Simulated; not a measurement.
# C3H8OSi: a spread of methods and bases

Aim: run C3H8OSi under a spread of inputs, and see what each costs and gives.

Method: the settings change from run to run; program: unnamed code, Gaussian basis.

### Step 1. The geometry

The structure was relaxed beforehand with PBE0-D4 in a triple-zeta def2 set.

13 atoms, charge 0, spin multiplicity 1.

Atoms are counted from 1 here; the program's logs count them from 0.

Bond lengths: C1–C2 1.329 Å, C1–H6 1.081 Å, C1–H7 1.081 Å, C2–O3 1.347 Å, C2–H8 1.085 Å, O3–C4 1.416 Å, C4–Si5 1.888 Å, C4–H9 1.099 Å, C4–H10 1.099 Å, Si5–H11 1.487 Å, Si5–H12 1.485 Å, Si5–H13 1.485 Å. Angles: C2–C1–H6 118.6°, C2–C1–H7 123.5°, H6–C1–H7 117.8°, C1–C2–O3 128.0°, C1–C2–H8 122.0°, O3–C2–H8 110.0°, C2–O3–C4 116.8°, O3–C4–Si5 108.5°, O3–C4–H9 110.4°, O3–C4–H10 110.3°, Si5–C4–H9 110.4°, Si5–C4–H10 110.3°, H9–C4–H10 106.9°, C4–Si5–H11 107.7°, C4–Si5–H12 110.3°, C4–Si5–H13 110.3°, H11–Si5–H12 109.4°, H11–Si5–H13 109.4° and more.

### Step 2. wB97M-V/def2-SVPD

Set apart from the defaults: coordinates scaled by 1.25, relativity set to scalar, the search for lower states set to light.

Contents of in.yaml:

```yaml
crystal:
  periodic: [false, false, false]
  atoms:
    - {symbol: C, position_ang: [-2.300202, 1.847619, 0.056147]}
    - {symbol: C, position_ang: [-2.175428, 0.235430, 0.435506]}
    - {symbol: O, position_ang: [-0.804978, -0.741358, 0.370049]}
    - {symbol: C, position_ang: [0.697171, 0.027004, -0.166511]}
    - {symbol: Si, position_ang: [2.414987, -1.591257, -0.143422]}
    - {symbol: H, position_ang: [-3.503138, 2.450519, 0.178274]}
    - {symbol: H, position_ang: [-1.259754, 2.596912, -0.370888]}
    - {symbol: H, position_ang: [-3.241038, -0.487013, 0.861435]}
    - {symbol: H, position_ang: [0.544655, 0.544147, -1.429507]}
    - {symbol: H, position_ang: [1.018344, 1.076087, 0.659433]}
    - {symbol: H, position_ang: [3.980603, -0.763897, -0.709869]}
    - {symbol: H, position_ang: [2.001546, -2.985275, -1.296490]}
    - {symbol: H, position_ang: [2.652855, -2.252291, 1.574217]}
basis:
  gaussian: {orbitals: def2-SVPD}
hamiltonian: {xc: {name: wB97M-V}, pseudopotentials: {relativity: scalar}}
scf: {lower_state_search: light}
output: {forces: true}
```

Command:

```bash
> dft run in.yaml --threads 4 --pin off --events-out ev --progress --plain --max-ram 10444MiB
```

Standard output (excerpt; [...] marks lines left out):

```text
Functional definition: wB97M-V
  name "wB97M-V"
  cite "Mardirossian & Head-Gordon, J. Chem. Phys. 144, 214110 (2016) doi:10.1063/1.4952647"
  cite "Becke, J. Chem. Phys. 107, 8554 (1997) doi:10.1063/1.475007"
  cite "Vydrov & Van Voorhis, J. Chem. Phys. 133, 244103 (2010) doi:10.1063/1.3521275"
  # Of w^i u^j: cxij and so on, Table III.
[...]
  gx(w, u) = 1 - cx + cx01*u + cx10*w
  gss(w, u) = css00 + css04*u^4 + css10*w + css20*w^2 + css43*w^4*u^3
  gos(w, u) = cos00 + cos10*w + (cos20 + cos21*u)*w^2 + (cos60 + cos61*u)*w^6
[...]
      + integral(e_c_pw_mod_opposite_spin*gos(b97_w_opposite, b97_u_opposite)) + vv10(b, c)
1441 factors; their error is unknown
630 factors; integrals over basis functions are off by at most 1.3e-5 eV
[...]
mean field -13160.64017537 eV, -483.6446058424 hartree, gradient 5.6e-5 eV, S^2 0.000000; 0 other end points of the search recorded, 0 dependent functions left out
[...]
reference -13160.64024393 eV, -483.6446083622 hartree; 24, 24 occupied and 147, 147 virtual orbitals, 1441 factors
Total energy: -13160.64024393 eV, -483.6446083622 hartree
Relativity: scalar
Atom 0 at    -2.300202     1.847619     0.056147 Å, force     0.341343    -3.940923     0.919300 eV/Å
Atom 1 at    -2.175428     0.235430     0.435506 Å, force     0.262674     3.496133    -0.943380 eV/Å
Atom 2 at    -0.804978    -0.741358     0.370049 Å, force    -0.544561     4.779573    -1.084290 eV/Å
Atom 3 at     0.697171     0.027004    -0.166511 Å, force    -0.784804     1.470383    -0.193148 eV/Å
Atom 4 at     2.414987    -1.591257    -0.143422 Å, force    -0.235693    -0.080410     0.074564 eV/Å
Atom 5 at    -3.503138     2.450519     0.178274 Å, force     4.156829    -2.299683    -0.367420 eV/Å
Atom 6 at    -1.259754     2.596912    -0.370888 Å, force    -3.546344    -2.810557     1.520411 eV/Å
Atom 7 at    -3.241038    -0.487013     0.861435 Å, force     3.881254     2.424030    -1.498884 eV/Å
Atom 8 at     0.544655     0.544147    -1.429507 Å, force     0.257599    -1.841442     4.148148 eV/Å
Atom 9 at     1.018344     1.076087     0.659433 Å, force    -1.260389    -3.546442    -2.548816 eV/Å
Atom 10 at     3.980603    -0.763897    -0.709869 Å, force    -2.786387    -1.369187     0.981716 eV/Å
Atom 11 at     2.001546    -2.985275    -1.296490 Å, force     0.704278     2.506495     2.030594 eV/Å
Atom 12 at     2.652855    -2.252291     1.574217 Å, force    -0.445798     1.212030    -3.038795 eV/Å
Dipole moment:     0.174230     0.235150    -0.098940 e Å
```

It took 8 s on 4 threads of Arm Neoverse V2, shared host; peak memory 0.62 GiB.

Largest force 4.931 eV/Å, dipole 1.48 D.

### Step 3. HSE06/STO-3G

Options: atoms shaken by 0.15 Å, D4 dispersion.

Contents of in.yaml:

```yaml
crystal:
  periodic: [false, false, false]
  atoms:
    - {symbol: C, position_ang: [-1.811232, 1.617489, 0.163665]}
    - {symbol: C, position_ang: [-1.781216, 0.351234, 0.408841]}
    - {symbol: O, position_ang: [-0.450472, -0.831952, 0.544665]}
    - {symbol: C, position_ang: [0.543394, 0.269580, -0.194295]}
    - {symbol: Si, position_ang: [1.987040, -1.075290, -0.062135]}
    - {symbol: H, position_ang: [-2.740359, 1.758423, 0.374277]}
    - {symbol: H, position_ang: [-1.038905, 2.136082, -0.380499]}
    - {symbol: H, position_ang: [-2.465903, -0.589319, 0.758879]}
    - {symbol: H, position_ang: [0.304555, 0.262520, -1.236108]}
    - {symbol: H, position_ang: [0.602329, 0.620085, 0.706935]}
    - {symbol: H, position_ang: [3.153279, -0.489827, -0.778847]}
    - {symbol: H, position_ang: [1.658120, -2.246109, -1.014653]}
    - {symbol: H, position_ang: [2.042144, -2.007747, 1.287738]}
basis:
  gaussian: {orbitals: STO-3G}
hamiltonian: {xc: {name: HSE06}, dispersion: d4}
output: {forces: true}
```

Same command.

Standard output (excerpt; [...] marks lines left out):

```text
Functional definition: HSE06
  name "HSE06"
  cite "Heyd, Scuseria & Ernzerhof, J. Chem. Phys. 118, 8207 (2003) doi:10.1063/1.1564060"
  cite "Krukau, Vydrov, Izmaylov & Scuseria, J. Chem. Phys. 125, 224106 (2006) doi:10.1063/1.2404663"
  cite "Heyd & Scuseria, J. Chem. Phys. 120, 7274 (2004) doi:10.1063/1.1668634"
  cite "Ernzerhof & Perdew, J. Chem. Phys. 109, 3313 (1998) doi:10.1063/1.476928"
  cite "Perdew, Burke & Ernzerhof, Phys. Rev. Lett. 77, 3865 (1996) doi:10.1103/PhysRevLett.77.3865"
  parent pbe
[...]
  # The whole range is PBE's own exchange, as in plane waves. The composition of these papers is wPBEh.
[...]
496 factors; integrals over basis functions are off by at most 4.1e-5 eV
87 factors; integrals over basis functions are off by at most 2.0e-7 eV
[...]
Atom 3 at     0.543394     0.269580    -0.194295 Å, force     1.701478   -11.897678    -1.528894 eV/Å
Atom 4 at     1.987040    -1.075290    -0.062135 Å, force    -0.530798    -2.790623    -1.088026 eV/Å
Atom 5 at    -2.740359     1.758423     0.374277 Å, force    -7.597924     4.112841     0.795849 eV/Å
Atom 6 at    -1.038905     2.136082    -0.380499 Å, force    -0.008627     0.937772     0.354759 eV/Å
Atom 7 at    -2.465903    -0.589319     0.758879 Å, force     0.148846     4.171799    -0.732083 eV/Å
Atom 8 at     0.304555     0.262520    -1.236108 Å, force    -0.588998     2.125491    -0.665836 eV/Å
Atom 9 at     0.602329     0.620085     0.706935 Å, force     0.581843     6.301436     4.961616 eV/Å
Atom 10 at     3.153279    -0.489827    -0.778847 Å, force    -0.091865    -0.478526     1.305675 eV/Å
Atom 11 at     1.658120    -2.246109    -1.014653 Å, force     0.138521     1.828796     1.052279 eV/Å
Atom 12 at     2.042144    -2.007747     1.287738 Å, force     0.356281     2.782059    -2.360981 eV/Å
Dipole moment:    -0.047777     0.225873     0.006984 e Å
```

It took 0.65 s on 4 threads of Arm Neoverse V2, shared host.

Largest force 14.101 eV/Å, dipole 1.11 D.

### Step 4. PBE0-DH/ANO-RCC-VTZP

Options: finite nuclei, high accuracy.

Contents of in.yaml:

```yaml
crystal:
  periodic: [false, false, false]
  atoms:
    - {symbol: C, position_ang: [-1.840162, 1.478095, 0.044917]}
    - {symbol: C, position_ang: [-1.740342, 0.188344, 0.348405]}
    - {symbol: O, position_ang: [-0.643983, -0.593086, 0.296039]}
    - {symbol: C, position_ang: [0.557737, 0.021603, -0.133209]}
    - {symbol: Si, position_ang: [1.931990, -1.273006, -0.114738]}
    - {symbol: H, position_ang: [-2.802510, 1.960415, 0.142619]}
    - {symbol: H, position_ang: [-1.007803, 2.077529, -0.296710]}
    - {symbol: H, position_ang: [-2.592831, -0.389611, 0.689148]}
    - {symbol: H, position_ang: [0.435724, 0.435317, -1.143605]}
    - {symbol: H, position_ang: [0.814676, 0.860870, 0.527547]}
    - {symbol: H, position_ang: [3.184483, -0.611118, -0.567895]}
    - {symbol: H, position_ang: [1.601237, -2.388220, -1.037192]}
    - {symbol: H, position_ang: [2.122284, -1.801833, 1.259373]}
basis:
  gaussian: {orbitals: ANO-RCC-VTZP, nuclear_model: gaussian}
hamiltonian: {xc: {name: PBE0-DH}}
accuracy: high
```

The command is unchanged.

Standard output (excerpt; [...] marks lines left out):

```text
Functional definition: PBE0-DH
  name "PBE0-DH"
  cite "Brémond & Adamo, J. Chem. Phys. 135, 024106 (2011) doi:10.1063/1.3604569"
  cite "Perdew, Burke & Ernzerhof, Phys. Rev. Lett. 77, 3865 (1996) doi:10.1103/PhysRevLett.77.3865"
[...]
5147 factors; integrals over basis functions are off by at most 3.6e-9 eV
[...]
mean field -13173.04926051 eV, -484.1006313104 hartree, gradient 2.0e-8 eV, S^2 0.000000; 0 other end points of the search recorded, 0 dependent functions left out
9 core orbitals not correlated: weight in the atoms' cores, before any rotation towards them, 1.000 or more for the frozen orbitals, at most 0.000 for the correlated occupied ones
reference -13173.04926381 eV, -484.1006314315 hartree; 15, 15 occupied and 242, 242 virtual orbitals, 5147 factors
second order -29.07884872 eV of doubles, -0.00000000 eV of singles
Total energy: -13176.68411990 eV, -484.2342099290 hartree
Relativity: scalar
```

Run time: 89 s. Hardware: 4 threads of Arm Neoverse V2, shared host; peak memory 2.7 GiB.

### Step 5. PBE0-DH/cc-pVTZ

Options: a grid of angular degree 11.

in.yaml, as its differences from that of step 4:

```diff
@@ -17,4 +17,4 @@
 basis:
-  gaussian: {orbitals: ANO-RCC-VTZP, nuclear_model: gaussian}
+  gaussian: {orbitals: cc-pVTZ, final_grid: {core_spheres: 5, valence_spheres: 4, degree: 11}}
 hamiltonian: {xc: {name: PBE0-DH}}
-accuracy: high
+output: {forces: true}
```

The command is unchanged.

Standard output (excerpt; [...] marks lines left out):

```text
Functional definition: PBE0-DH
  name "PBE0-DH"
  cite "Brémond & Adamo, J. Chem. Phys. 135, 024106 (2011) doi:10.1063/1.3604569"
  cite "Perdew, Burke & Ernzerhof, Phys. Rev. Lett. 77, 3865 (1996) doi:10.1103/PhysRevLett.77.3865"
[...]
1516 factors; integrals over basis functions are off by at most 9.9e-4 eV
[...]
mean field -13153.51523046 eV, -483.3827689467 hartree, gradient 8.1e-6 eV, S^2 0.000000; 0 other end points of the search recorded, 0 dependent functions left out
9 core orbitals not correlated: weight in the atoms' cores, before any rotation towards them, 1.000 or more for the frozen orbitals, at most 0.000 for the correlated occupied ones
reference -13153.51525103 eV, -483.3827697025 hartree; 15, 15 occupied and 242, 242 virtual orbitals, 1516 factors
second order -28.89810239 eV of doubles, -0.00000000 eV of singles
[...]
Atom 3 at     0.557737     0.021603    -0.133209 Å, force    -0.024620     0.084221    -0.015490 eV/Å
Atom 4 at     1.931990    -1.273006    -0.114738 Å, force     0.022511    -0.048682     0.007402 eV/Å
Atom 5 at    -2.802510     1.960415     0.142619 Å, force     0.101502    -0.040324    -0.012895 eV/Å
Atom 6 at    -1.007803     2.077529    -0.296710 Å, force    -0.072073    -0.090132     0.038950 eV/Å
Atom 7 at    -2.592831    -0.389611     0.689148 Å, force     0.123641     0.085866    -0.050124 eV/Å
Atom 8 at     0.435724     0.435317    -1.143605 Å, force    -0.058558    -0.025601     0.174736 eV/Å
Atom 9 at     0.814676     0.860870     0.527547 Å, force    -0.118985    -0.096592    -0.102429 eV/Å
Atom 10 at     3.184483    -0.611118    -0.567895 Å, force    -0.037607    -0.025059     0.014922 eV/Å
Atom 11 at     1.601237    -2.388220    -1.037192 Å, force     0.002319     0.037041     0.040148 eV/Å
Atom 12 at     2.122284    -1.801833     1.259373 Å, force    -0.017818     0.014161    -0.049706 eV/Å
Dipole moment:     0.060285     0.143501    -0.050117 e Å
```

It took 9.5 s on 4 threads of Arm Neoverse V2, shared host; peak memory 0.8 GiB.

Largest force 0.217 eV/Å, dipole 0.79 D.

### Step 6. PBE0/def2-SVPD

This run has D3(BJ) dispersion, relativity set to scalar.

in.yaml, as its differences from that of step 5:

```diff
@@ -17,4 +17,3 @@
 basis:
-  gaussian: {orbitals: cc-pVTZ, final_grid: {core_spheres: 5, valence_spheres: 4, degree: 11}}
-hamiltonian: {xc: {name: PBE0-DH}}
-output: {forces: true}
+  gaussian: {orbitals: def2-SVPD}
+hamiltonian: {xc: {name: PBE0}, dispersion: d3bj, pseudopotentials: {relativity: scalar}}
```

Launched as before.

Standard output:

```text
Functional definition: PBE0
  name "PBE0"
  cite "Adamo & Barone, J. Chem. Phys. 110, 6158 (1999) doi:10.1063/1.478522"
  cite "Perdew, Burke & Ernzerhof, Phys. Rev. Lett. 77, 3865 (1996) doi:10.1103/PhysRevLett.77.3865"
  parent pbe
  parameter a = 0.25
  parameter kappa = 0.804
  parameter beta = 0.06672455060314922
  exchange = (1 - a)*pbe_x(kappa = kappa, mu = beta*pi^2/3) + a*exact_x
  correlation = pbe_c(beta = beta)
1449 factors; their error is unknown
mean field evaluation 1: about -13161.5071 eV, gradient 4.6e1 eV
mean field evaluation 2: about -13160.6056 eV, gradient 4.9e1 eV
mean field evaluation 4: about -13166.4862 eV, gradient 3.2e0 eV
mean field evaluation 8: about -13166.5085 eV, gradient 3.8e-2 eV
mean field evaluation 16: about -13166.5500 eV, gradient 1.8e-5 eV
mean field -13166.55002438 eV, -483.8617887878 hartree, gradient 1.8e-5 eV, S^2 0.000000; 0 other end points of the search recorded, 0 dependent functions left out
reference -13166.55006102 eV, -483.8617901343 hartree; 24, 24 occupied and 147, 147 virtual orbitals, 1449 factors
Total energy: -13166.77383157 eV, -483.8700135503 hartree
Relativity: scalar
```

Wall time 1.8 s (4 threads of Arm Neoverse V2, shared host).

[end of part 1 of 2]
